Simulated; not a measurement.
# H6PbCBr3N: properties at the relaxed cell, part 4 of 4

This session takes H6PbCBr3N and sets out to see whether it has a gap, which orbitals make up the states near it and how charge is shared, get the carriers' masses, compute the optical spectrum and repeat the electronic structure at other levels of theory.

DFT PBEsol, scalar-relativistic, plane waves, PAW. Steps at another level of theory say so in their titles or inputs.

## Step 7: The same geometry with PBEsol with spin-orbit coupling

Contents of input.yaml:

```yaml
crystal:
  lattice:
    - [5.8963938066, 0.0, 0.0698566787]
    - [0.0, 5.8641848909, 0.0]
    - [0.0633954639, 0.0, 6.0244921432]
  atoms:
    - { symbol: H, position: [0.2297796231, 0.8557078889, 1.0037802784] }
    - { symbol: H, position: [0.1373534953, 0.0, 0.2264539353] }
    - { symbol: H, position: [0.8174318474, 0.8461625623, 0.0191054495] }
    - { symbol: H, position: [0.9221019303, 0.0, 0.7797550206] }
    - { symbol: H, position: [0.8174318474, 0.1538374377, 0.0191054495] }
    - { symbol: H, position: [0.2297796231, 0.1442921111, 1.0037802784] }
    - { symbol: Pb, position: [0.4671593395, 0.5, 0.4872704939] }
    - { symbol: C, position: [0.9074068639, 0.0, 0.9617424999] }
    - { symbol: Br, position: [0.4331109658, 0.5, 0.981938902] }
    - { symbol: Br, position: [0.4196566776, 0.0, 0.5300239466] }
    - { symbol: Br, position: [0.9594355667, 0.5, 0.4285099911] }
    - { symbol: "N", position: [0.1377862198, 0.0, 0.0536737547] }
basis:
  ecutwfc: 420
kpoints:
  mp_grid: { grid: [6, 6, 6] }
  band_path:
    path:
      - [0.0, 0.0, 0.0]
      - [0.0, -0.5, 0.0]
      - [0.0, -0.5, -0.5]
      - [0.0, 0.0, -0.5]
      - [0.0, 0.0, 0.0]
      - [-0.5, 0.0, -0.5]
      - [-0.5, -0.5, -0.5]
      - [0.0, -0.5, 0.0]
      - [-0.5, -0.5, 0.0]
      - [-0.5, 0.0, 0.0]
      - [0.0, 0.0, 0.0]
    npoints: 10
hamiltonian:
  xc: pbesol
scf:
  occupations: { method: gaussian, width: 0.02 }
output:
  forces: true
  stress: true
  eigenvalues: true
  populations: true
  dos: { projected: true, de: 0.02 }
  bader: false
magnetization:
  noncollinear: true
  spin_orbit: true
```

Command:

```bash
dft run input.yaml --threads 8 --pin off --max-ram 22528MiB --backend cpu --events-out ev --progress --plain --runs-dir out
```

The log of the run:

```text
Warning: RAYON_NUM_THREADS=8 ignored (pool sized by the plan → 8); use --threads N
Engine: dft, x86_64-unknown-linux-gnu
Pseudopotentials: kind: paw_fr
Pseudopotential: H, paw_fr, valence charge 1, recommended cutoff 420 eV (normal), H.paw#standard-fr
Pseudopotential: Pb, paw_fr, valence charge 14, recommended cutoff 420 eV (normal), Pb.paw#standard-fr
Pseudopotential: C, paw_fr, valence charge 4, recommended cutoff 420 eV (normal), C.paw#standard-fr
Pseudopotential: Br, paw_fr, valence charge 7, recommended cutoff 420 eV (normal), Br.paw#standard-fr
Pseudopotential: N, paw_fr, valence charge 5, recommended cutoff 420 eV (normal), N.paw#standard-fr
Functional definition: PBEsol
  exchange = pbesol_x
  correlation = pbesol_c
non-collinear run that drives no moment, with spin-orbit: no starting moment large enough to seed its density (crystal.atoms[].spin), no starting occupations that ask for one, no magnetisation constraint and no magnetic field, so the semilocal B_xc is pinned to zero
Crystal: 12 atoms, lattice volume = 208.286 Å³
Basis set: ecut = 420 eV, 4027 PW (Γ), exchange–correlation on 80×80×90 points (8 copies of the dense FFT grid, shifted against one another)
Bands: 74, of which v1, the nominal top of the filled ones, is band 50 counted from 1 (49 counted from 0)
Symmetry: 2 space group operations + 2 with time reversal
Magnetic group: BNS 6.19 (UNI 26), of the structure as read, at distance tolerance 5.9e-5 Å
k-points: 80 of 216 (time reversal used)
Projection manifold: j_resolved (fully-relativistic pseudo-atomic orbitals)
Non-local potential: H, projectors of the file, l = 0: 2, l = 1: 2
Non-local potential: Pb, projectors of the file, l = 0: 2, l = 1: 4, l = 2: 4, l = 3: 4
Non-local potential: C, projectors of the file, l = 0: 2, l = 1: 4, l = 2: 2
Non-local potential: Br, projectors of the file, l = 0: 2, l = 1: 4, l = 2: 4
Non-local potential: N, projectors of the file, l = 0: 2, l = 1: 4, l = 2: 2
PAW form: soft (Blöchl's): semilocal exchange-correlation on the pseudo side does not see the compensation charge
PAW frozen core: Pb, regenerated for the run's functional, and the local potential with it (the file was generated under x = pbe(κ = 0.804, μ = 0.2195149727645171), c = pbe(β = 0.06672455060314922))
PAW frozen core: C, regenerated for the run's functional, and the local potential with it (the file was generated under x = pbe(κ = 0.804, μ = 0.2195149727645171), c = pbe(β = 0.06672455060314922))
PAW frozen core: Br, regenerated for the run's functional, and the local potential with it (the file was generated under x = pbe(κ = 0.804, μ = 0.2195149727645171), c = pbe(β = 0.06672455060314922))
PAW frozen core: N, regenerated for the run's functional, and the local potential with it (the file was generated under x = pbe(κ = 0.804, μ = 0.2195149727645171), c = pbe(β = 0.06672455060314922))
PAW one-centre angular grid: H, 110 points (default); XC on 64 Gauss nodes
PAW one-centre angular grid: Pb, 590 points (default); XC on 96 Gauss nodes
PAW one-centre angular grid: C, 110 points (default); XC on 64 Gauss nodes
PAW one-centre angular grid: Br, 110 points (default); XC on 64 Gauss nodes
PAW one-centre angular grid: N, 110 points (default); XC on 64 Gauss nodes
Initial density: superposition of atomic densities (chi_scale 0.1, normalization cell), built separately for each of the 2 bonded fragments (scf.initial_density.interfragment_charge_transfer: auto; true builds it for the cell as a whole; a typed value also counts as a typed key of the start: scf.initial_density.chi_scale says what that changes, if anything)
Initial wavefunctions: pseudopotential atomic-orbital guess
Functional: x = pbesol(κ = 0.804, μ = 0.12345679012345678), c = pbesol(β = 0.046)
SCF iter   1: F=—  HF=-20730.706582 eV  |F-HF|=—  |Δ(HF+E_count)|=         —  Δρ=6.24e-2  dr2=7.60e0  dr2_m=0.00e0 (ungated)  ethr=3.10e-3  |M|=0.00e0 ∫|m|=0.00e0 μB  |m|>n=0.0e0 m-floor=0.0e0 τ_xc=0.0e0  β_m=0.30  ⟨swp⟩=8.1  Hψ=33494  notcnv=0  defer=795
preconditioner: auto → Resta (q_TF=auto, 2.151 Å⁻¹)  ε∞=2.5  [insulator: Δε(μ)=0.778 eV  Ē_g=13.765 eV  σ=0.020 eV  W_gap=1.00  n_scr=32 (ndim 8)  ℏωp=17.1 eV  f_vac=0.027  D(μ)=0.00/eV (n_scr^D=0)  ε∞_Penn≈2.5]
spin=Noncollinear: Resta preconditioning applied to the charge; magnetization (m_x, m_y, m_z) channels mix plain (no charge-response kernel on spin).
SCF iter   2: F=—  HF=-20729.163209 eV  |F-HF|=—  |Δ(HF+E_count)|=    1.54e0  Δρ=4.05e-2  dr2=2.93e0  dr2_m=0.00e0 (ungated)  ethr=3.10e-3  |M|=0.00e0 ∫|m|=0.00e0 μB  |m|>n=0.0e0 m-floor=0.0e0 τ_xc=0.0e0  β_m=0.53  ⟨swp⟩=2.1  Hψ=9986  notcnv=0  defer=1513
SCF iter   3: F=—  HF=-20728.286868 eV  |F-HF|=—  |Δ(HF+E_count)|=   8.76e-1  Δρ=8.05e-3  dr2=9.65e-2  dr2_m=0.00e0 (ungated)  ethr=3.10e-3  |M|=0.00e0 ∫|m|=0.00e0 μB  |m|>n=0.0e0 m-floor=0.0e0 τ_xc=0.0e0  β_m=0.65  ⟨swp⟩=2.7  Hψ=11423  notcnv=0  defer=1511
SCF iter   4: F=—  HF=-20728.291324 eV  |F-HF|=—  |Δ(HF+E_count)|=   4.46e-3  Δρ=1.73e-3  dr2=6.10e-3  dr2_m=0.00e0 (ungated)  ethr=1.93e-4  |M|=0.00e0 ∫|m|=0.00e0 μB  |m|>n=0.0e0 m-floor=0.0e0 τ_xc=0.0e0  β_m=0.72  ⟨swp⟩=2.0  Hψ=9092  notcnv=0  defer=1511
SCF iter   5: F=—  HF=-20728.296016 eV  |F-HF|=—  |Δ(HF+E_count)|=   4.69e-3  Δρ=8.24e-4  dr2=1.40e-3  dr2_m=0.00e0 (ungated)  ethr=1.22e-5  |M|=0.00e0 ∫|m|=0.00e0 μB  |m|>n=0.0e0 m-floor=0.0e0 τ_xc=0.0e0  β_m=0.71  ⟨swp⟩=2.0  Hψ=8806  notcnv=0  defer=1511
SCF iter   6: F=—  HF=-20728.296859 eV  |F-HF|=—  |Δ(HF+E_count)|=   8.43e-4  Δρ=2.23e-4  dr2=9.90e-5  dr2_m=0.00e0 (ungated)  ethr=2.80e-6  |M|=0.00e0 ∫|m|=0.00e0 μB  |m|>n=0.0e0 m-floor=0.0e0 τ_xc=0.0e0  β_m=0.75  ⟨swp⟩=2.0  Hψ=8298  notcnv=0  defer=1511
SCF iter   7: F=—  HF=-20728.296978 eV  |F-HF|=—  |Δ(HF+E_count)|=   1.19e-4  Δρ=5.15e-5  dr2=7.46e-6  dr2_m=0.00e0 (ungated)  ethr=1.98e-7  |M|=0.00e0 ∫|m|=0.00e0 μB  |m|>n=0.0e0 m-floor=0.0e0 τ_xc=0.0e0  β_m=0.88  ⟨swp⟩=2.0  Hψ=8422  notcnv=0  defer=1511
SCF iter   8: F=—  HF=-20728.296998 eV  |F-HF|=—  |Δ(HF+E_count)|=   2.02e-5  Δρ=1.39e-5  dr2=5.47e-7  dr2_m=0.00e0 (ungated)  ethr=1.49e-8  |M|=0.00e0 ∫|m|=0.00e0 μB  |m|>n=0.0e0 m-floor=0.0e0 τ_xc=0.0e0  β_m=0.93  ⟨swp⟩=2.0  Hψ=6963  notcnv=0  defer=1511
SCF iter   9: F=-20728.296999 eV  HF=-20728.296999 eV  |F-HF|=3.45e-8  |Δ(HF+E_count)|=   9.49e-7  Δρ=4.32e-6  dr2=6.32e-8  dr2_m=0.00e0 (ungated)  ethr=2.00e-10  |M|=0.00e0 ∫|m|=0.00e0 μB  |m|>n=0.0e0 m-floor=0.0e0 τ_xc=0.0e0  ⟨swp⟩=17.1  Hψ=44389  notcnv=0
SCF 1 converged in 9 iterations: F = -20728.296999 eV  dr2 = 6.32e-8
NSCF: frozen V_eff on 101 k-points
SCF converged after 9 iterations
Magnetization: |M| = 0.0000 μB,  M = (+0.0000, +0.0000, +0.0000) μB
Absolute magnetization: 0.0000 μB (∫|m|)
  site 0: m = (+0.0000, +0.0000, +0.0000) μB, |m| = 0.0000 μB  (R = 0.43 Å)
  site 1: m = (+0.0000, +0.0000, +0.0000) μB, |m| = 0.0000 μB  (R = 0.43 Å)
  site 2: m = (+0.0000, +0.0000, +0.0000) μB, |m| = 0.0000 μB  (R = 0.45 Å)
  site 3: m = (+0.0000, +0.0000, +0.0000) μB, |m| = 0.0000 μB  (R = 0.45 Å)
  site 4: m = (+0.0000, +0.0000, +0.0000) μB, |m| = 0.0000 μB  (R = 0.45 Å)
  site 5: m = (+0.0000, +0.0000, +0.0000) μB, |m| = 0.0000 μB  (R = 0.43 Å)
  site 6: m = (+0.0000, +0.0000, +0.0000) μB, |m| = 0.0000 μB  (R = 1.20 Å)
  site 7: m = (+0.0000, +0.0000, +0.0000) μB, |m| = 0.0000 μB  (R = 0.45 Å)
  site 8: m = (+0.0000, +0.0000, +0.0000) μB, |m| = 0.0000 μB  (R = 0.99 Å)
  site 9: m = (+0.0000, +0.0000, +0.0000) μB, |m| = 0.0000 μB  (R = 1.03 Å)
  site 10: m = (+0.0000, +0.0000, +0.0000) μB, |m| = 0.0000 μB  (R = 1.20 Å)
  site 11: m = (+0.0000, +0.0000, +0.0000) μB, |m| = 0.0000 μB  (R = 0.43 Å)
Free energy (F): -20728.296999 eV
Harris-Foulkes:  -20728.296999 eV  (|F-HF|=3.45e-8)
Internal energy: -20728.296999 eV  (E = F + TS)
E sigma→0 (E₀):  -20728.296999 eV
Fermi energy:    2.759525 eV
--- Per-component energies (eV) ---
  E_band       = -317.746391
  E_kinetic    = 991.015126
  E_local      = -3057.841002  (includes V_loc(G=0)·N_el)
  E_nonlocal   = 647.512801
  E_hartree    = 1072.401477
  E_xc         = -1161.891861
  E_vxc        = -645.719866  (∫ρ·V_xc dr)
  E_paw        = -17123.396302  (= ΣΔE_a)
  E_vpaw       = -397.508212  (= ΣTr[D̂ρ^β])
  E_aug_tail   = -0.007506  (compensation charges beyond the density's cutoff)
  E_ewald      = -2096.490979
  E_core_change = 0.401246  (= ΣΔE_core)
  E_smearing   = -0.000000  (= −TS)
  E_closure    = 0.000000  (closes the sum)
  Σ components = -20728.296999   (vs F -20728.296999, Δ=0.00e0)
--- Forces (eV/Å), atoms counted from 1 ---
  atom   1  H      0.00092435    -0.00085982     0.00015465
  atom   2  H      0.00067351     0.00000000    -0.00045682
  atom   3  H     -0.00101219    -0.00022346    -0.00001193
  atom   4  H     -0.00058114    -0.00000000     0.00040258
  atom   5  H     -0.00101219     0.00022346    -0.00001193
  atom   6  H      0.00092435     0.00085982     0.00015465
  atom   7  Pb     0.01462114     0.00000000     0.00704450
  atom   8  C      0.00243599    -0.00000000     0.00027582
  atom   9  Br     0.00249412     0.00000000    -0.01004897
  atom  10  Br     0.00561689    -0.00000000    -0.00308801
  atom  11  Br    -0.02326062    -0.00000000     0.00466762
  atom  12  N     -0.00180225    -0.00000000     0.00092607
  max |Σ_I F_I| component: 2.20e-5 eV/Å
--- Stress (GPa, compression-positive) ---
       -0.085736       0.000000       0.010310
        0.000000      -0.081710       0.000000
        0.010310       0.000000      -0.057055
  P = ⅓ Tr σ = -0.0748 GPa (-0.748 kbar)
--- Band table (eV; the first three rows and the last of 80) ---
  k-point 0: bands = ["-17.2362", "-17.2362", "-15.4650", "-15.4650", "-15.4444", "-15.4444", "-13.0158", "-13.0158", "-12.9802", "-12.9802", "-12.8424", "-12.8424", "-12.0957", "-12.0957", "-11.4978", "-11.4978", "-11.2225", "-11.2225", "-10.2503", "-10.2503", "-6.7615", "-6.7615", "-6.6078", "-6.6078", "-4.7591", "-4.7591", "-4.3518", "-4.3518", "-2.5157", "-2.5157", "-2.4894", "-2.4894", "-1.7396", "-1.7396", "-1.5436", "-1.5436", "-1.3601", "-1.3601", "0.1565", "0.1565", "0.3811", "0.3811", "0.4784", "0.4784", "0.6512", "0.6512", "0.8314", "0.8314", "1.0249", "1.0249", "6.1009", "6.1009", "6.6428", "6.6428", "7.5639", "7.5639", "7.7747", "7.7747", "8.0840", "8.0840", "8.2561", "8.2561", "8.5194", "8.5194", "9.2125", "9.2125", "9.5488", "9.5488", "9.8703", "9.8703", "10.5277", "10.5277", "10.6038", "10.6038"]
  k-point 1: bands = ["-17.2355", "-17.2355", "-15.4636", "-15.4627", "-15.4443", "-15.4437", "-13.0085", "-13.0072", "-12.9764", "-12.9683", "-12.8429", "-12.8426", "-12.0743", "-12.0720", "-11.5526", "-11.5466", "-11.2260", "-11.2248", "-10.2487", "-10.2485", "-6.7601", "-6.7601", "-6.5993", "-6.5987", "-4.7723", "-4.7722", "-4.5368", "-4.5360", "-2.5072", "-2.5062", "-2.4879", "-2.4879", "-1.6815", "-1.6457", "-1.4391", "-1.3853", "-1.1477", "-1.0511", "0.1018", "0.1143", "0.3560", "0.3720", "0.4177", "0.4664", "0.6342", "0.6656", "0.8101", "0.8555", "1.0152", "1.0232", "6.1981", "6.2295", "6.2758", "6.4899", "7.4958", "7.6005", "7.7925", "7.8059", "7.9927", "8.1050", "8.3074", "8.3351", "8.5196", "8.5571", "9.1465", "9.1766", "9.3417", "9.3612", "9.9919", "9.9987", "10.4945", "10.4996", "10.5956", "10.6049"]
  k-point 2: bands = ["-17.2343", "-17.2343", "-15.4601", "-15.4593", "-15.4434", "-15.4426", "-13.0007", "-13.0001", "-12.9525", "-12.9423", "-12.8436", "-12.8432", "-12.0010", "-12.0005", "-11.6872", "-11.6787", "-11.2298", "-11.2289", "-10.2456", "-10.2455", "-6.7572", "-6.7572", "-6.5818", "-6.5812", "-4.8486", "-4.8481", "-4.7670", "-4.7666", "-2.4923", "-2.4922", "-2.4847", "-2.4846", "-1.6072", "-1.5940", "-1.3424", "-1.3211", "-0.3710", "-0.3271", "0.0001", "0.0196", "0.2813", "0.2950", "0.4375", "0.4396", "0.6356", "0.6493", "0.8530", "0.8818", "1.0353", "1.0604", "5.2700", "5.3505", "6.6861", "6.7461", "7.2969", "7.4761", "7.7426", "7.7501", "8.0479", "8.0569", "8.6805", "8.6889", "8.8056", "8.8277", "9.1100", "9.1176", "9.4287", "9.4460", "9.9680", "9.9698", "10.1984", "10.1991", "10.4186", "10.4279"]
  k-point 79: bands = ["-17.2275", "-17.2275", "-15.4500", "-15.4500", "-15.4297", "-15.4297", "-12.8950", "-12.8950", "-12.8744", "-12.8744", "-12.8495", "-12.8495", "-11.9152", "-11.9152", "-11.7769", "-11.7769", "-11.4492", "-11.4492", "-10.2852", "-10.2852", "-6.6788", "-6.6788", "-6.6203", "-6.6203", "-6.1142", "-6.1142", "-4.7180", "-4.7180", "-2.5241", "-2.5241", "-2.4576", "-2.4576", "-0.5725", "-0.5725", "-0.1962", "-0.1962", "-0.0107", "-0.0107", "0.3629", "0.3629", "0.4313", "0.4313", "0.6676", "0.6676", "1.0224", "1.0224", "1.2198", "1.2198", "2.3455", "2.3455", "3.1735", "3.1735", "4.6895", "4.6895", "4.8184", "4.8184", "7.4146", "7.4146", "8.6205", "8.6205", "8.7552", "8.7552", "9.2134", "9.2134", "9.4246", "9.4246", "9.6646", "9.6646", "10.0981", "10.0981", "10.4713", "10.4713", "10.6460", "10.6460"]
--- Löwdin populations: 12 sites ---
  site symbol       q [e]
     0      H      0.6777
     1      H      0.6657
     2      H      0.7799
     3      H      0.7736
     4      H      0.7799
     5      H      0.6777
     6     Pb     13.5217
     7      C      4.3629
     8     Br      7.3501
     9     Br      7.3667
    10     Br      7.3864
    11      N      5.3243
  spilling = 0.006665 (of n_electrons = 50.000000)
```

Run time: 2.6 min. Hardware: 8 threads of Intel Xeon at 2.50GHz (Skylake/Cascade Lake), shared host; peak memory 3.5 GiB.

Site by site:

```
atom  Löwdin electrons
  H1              0.68
  H2              0.67
  H3              0.78
  H4              0.77
  H5              0.78
  H6              0.68
 Pb7             13.52
  C8              4.36
 Br9              7.35
Br10              7.37
Br11              7.39
 N12              5.32
```

The Löwdin counts miss 0.33 of the 50 electrons, which the atomic orbitals do not span, so they are no charges.

From bands.tsv, the levels nearest the gap at the path's corners, in eV from the valence-band top:

```tsv
point	band 47	band 48	band 49	band 50	band 51	band 52	band 53	band 54
Γ	-1.51	-1.51	-1.32	-1.32	3.76	3.76	4.30	4.30
Z	-1.42	-1.42	-1.08	-1.08	2.49	2.49	4.71	4.71
D	-1.51	-1.51	-0.64	-0.64	1.57	1.57	2.80	2.80
B	-1.45	-1.45	-1.17	-1.17	2.31	2.31	4.65	4.65
Γ	-1.51	-1.51	-1.32	-1.32	3.76	3.76	4.30	4.30
A	-1.21	-1.21	-0.56	-0.56	1.60	1.60	2.86	2.86
E	-1.13	-1.13	0.00	0.00	0.83	0.83	2.34	2.34
Z	-1.42	-1.42	-1.08	-1.08	2.49	2.49	4.71	4.71
C2	-1.20	-1.20	-0.33	-0.33	1.62	1.62	2.92	2.92
Y2	-1.48	-1.48	-0.89	-0.89	2.52	2.52	4.17	4.17
Γ	-1.51	-1.51	-1.32	-1.32	3.76	3.76	4.30	4.30
```

Highest filled and lowest empty level along the path:

```
distance (1/Å)  highest filled (eV)  lowest empty (eV)
          0.00                -1.32               3.76
          0.21                -1.30               3.69
          0.43                -1.18               2.68
          0.64                -1.06               2.44
          0.85                -0.89               2.05
          1.06                -0.64               1.57
          1.27                -0.91               1.75
          1.49                -1.13               2.19
          1.70                -1.23               2.55
          1.91                -1.32               3.73
          2.11                -1.32               3.76
          2.41                -1.28               3.37
          2.70                -0.76               1.84
          2.96                -0.52               1.50
          3.17                -0.32               1.07
          3.39                 0.00               0.83
          3.68                -0.74               1.67
          3.98                -1.04               2.38
          4.23                -1.05               2.43
          4.44                -0.79               2.05
          4.66                -0.33               1.62
          4.87                -0.67               1.93
          5.09                -0.87               2.40
          5.30                -1.04               2.71
          5.51                -1.33               3.68
          5.73                -1.32               3.76
```

States per cell in windows of 1 eV, from dos.tsv and pdos.tsv (zero at the valence-band top):

| from | to | total | H 1s | Pb 6s | Pb 6p | C 2p | Br 4p |
| --- | --- | --- | --- | --- | --- | --- | --- |
| -8 | -7 | 3.60 | 0.39 | 1.21 | 0.01 | 0.69 | 0.32 |
| -7 | -6 | 0.07 | 0.00 | 0.04 | 0.00 | 0.01 | 0.00 |
| -6 | -5 | 0.21 | 0.08 | 0.00 | 0.00 | 0.10 | 0.01 |
| -5 | -4 | 3.82 | 1.50 | 0.00 | 0.02 | 1.89 | 0.13 |
| -4 | -3 | 3.07 | 0.02 | 0.03 | 0.73 | 0.02 | 2.22 |
| -3 | -2 | 6.19 | 0.06 | 0.05 | 0.31 | 0.05 | 5.51 |
| -2 | -1 | 7.80 | 0.03 | 0.13 | 0.11 | 0.03 | 7.37 |
| -1 | 0 | 0.91 | 0.00 | 0.15 | 0.05 | 0.00 | 0.69 |
| 0 | 1 | 0.01 | 0.00 | 0.00 | 0.00 | 0.00 | 0.00 |
| 1 | 2 | 0.53 | 0.00 | 0.01 | 0.39 | 0.00 | 0.09 |
| 2 | 3 | 1.32 | 0.00 | 0.01 | 0.93 | 0.00 | 0.24 |
| 3 | 4 | 1.57 | 0.05 | 0.01 | 1.02 | 0.01 | 0.26 |
| 4 | 5 | 2.46 | 0.31 | 0.01 | 1.11 | 0.05 | 0.36 |
| 5 | 6 | 4.42 | 1.07 | 0.00 | 0.57 | 0.19 | 0.26 |

Below -8 eV lie 24 or so more states.

## Step 8: Comparison of the levels of theory

```
                          level  gap (eV)  pressure (GPa)  CPU time  against the first
                         PBEsol      1.88             0.0    11 min                × 1
                         r2SCAN      2.32             0.1    18 min              × 1.6
PBEsol with spin-orbit coupling      0.76            -0.1    20 min              × 1.8
```

All at the geometry relaxed with the first. 

## Step 9: Outcome

The summary covers parts 1 to 4.

```
                                     quantity                                          value
                                          gap                  1.88 eV, indirect on the path
                            gap over the zone                              1.81 eV, indirect
valence top, conduction bottom (fractional k)  (0.500, 0.500, 0.500), (0.417, 0.430, -0.482)
                                  hole masses   0.20 to 0.35 m0 along the directions sampled
                       highest peak of ε₂ (x)                                  6.3 at 3.4 eV
                   reflectivity at 2.2 eV (x)                                           0.22
                        ε₁ at zero energy (x)                                           5.14
                        α passes 10⁴ cm⁻¹ (x)                                      at 2.0 eV
                                 gap (r2SCAN)                  2.32 eV, indirect on the path
        gap (PBEsol with spin-orbit coupling)                  0.76 eV, indirect on the path
```

It has a gap of 1.88 eV, with the valence top at E and the conduction bottom between A and E on the path. Of the projected weight, the top eV of the valence band is Br 4p (77 %), and the lowest eV of the conduction band Pb 6p (80 %). Absorption along x passes 10⁴ cm⁻¹ at 2.0 eV, beside a least direct gap of 1.88 eV on the SCF mesh. The energies are Kohn-Sham differences, with no quasiparticle shift and no excitons. With a semilocal gap the spectrum usually lies too low in energy, while excitons would move weight downwards. The gap runs from 0.76 eV with PBEsol with spin-orbit coupling to 2.32 eV with r2SCAN. Spin-orbit coupling moves it by -1.11 eV. Only the runs so marked include spin-orbit coupling; the others lack it, which matters for elements this heavy.
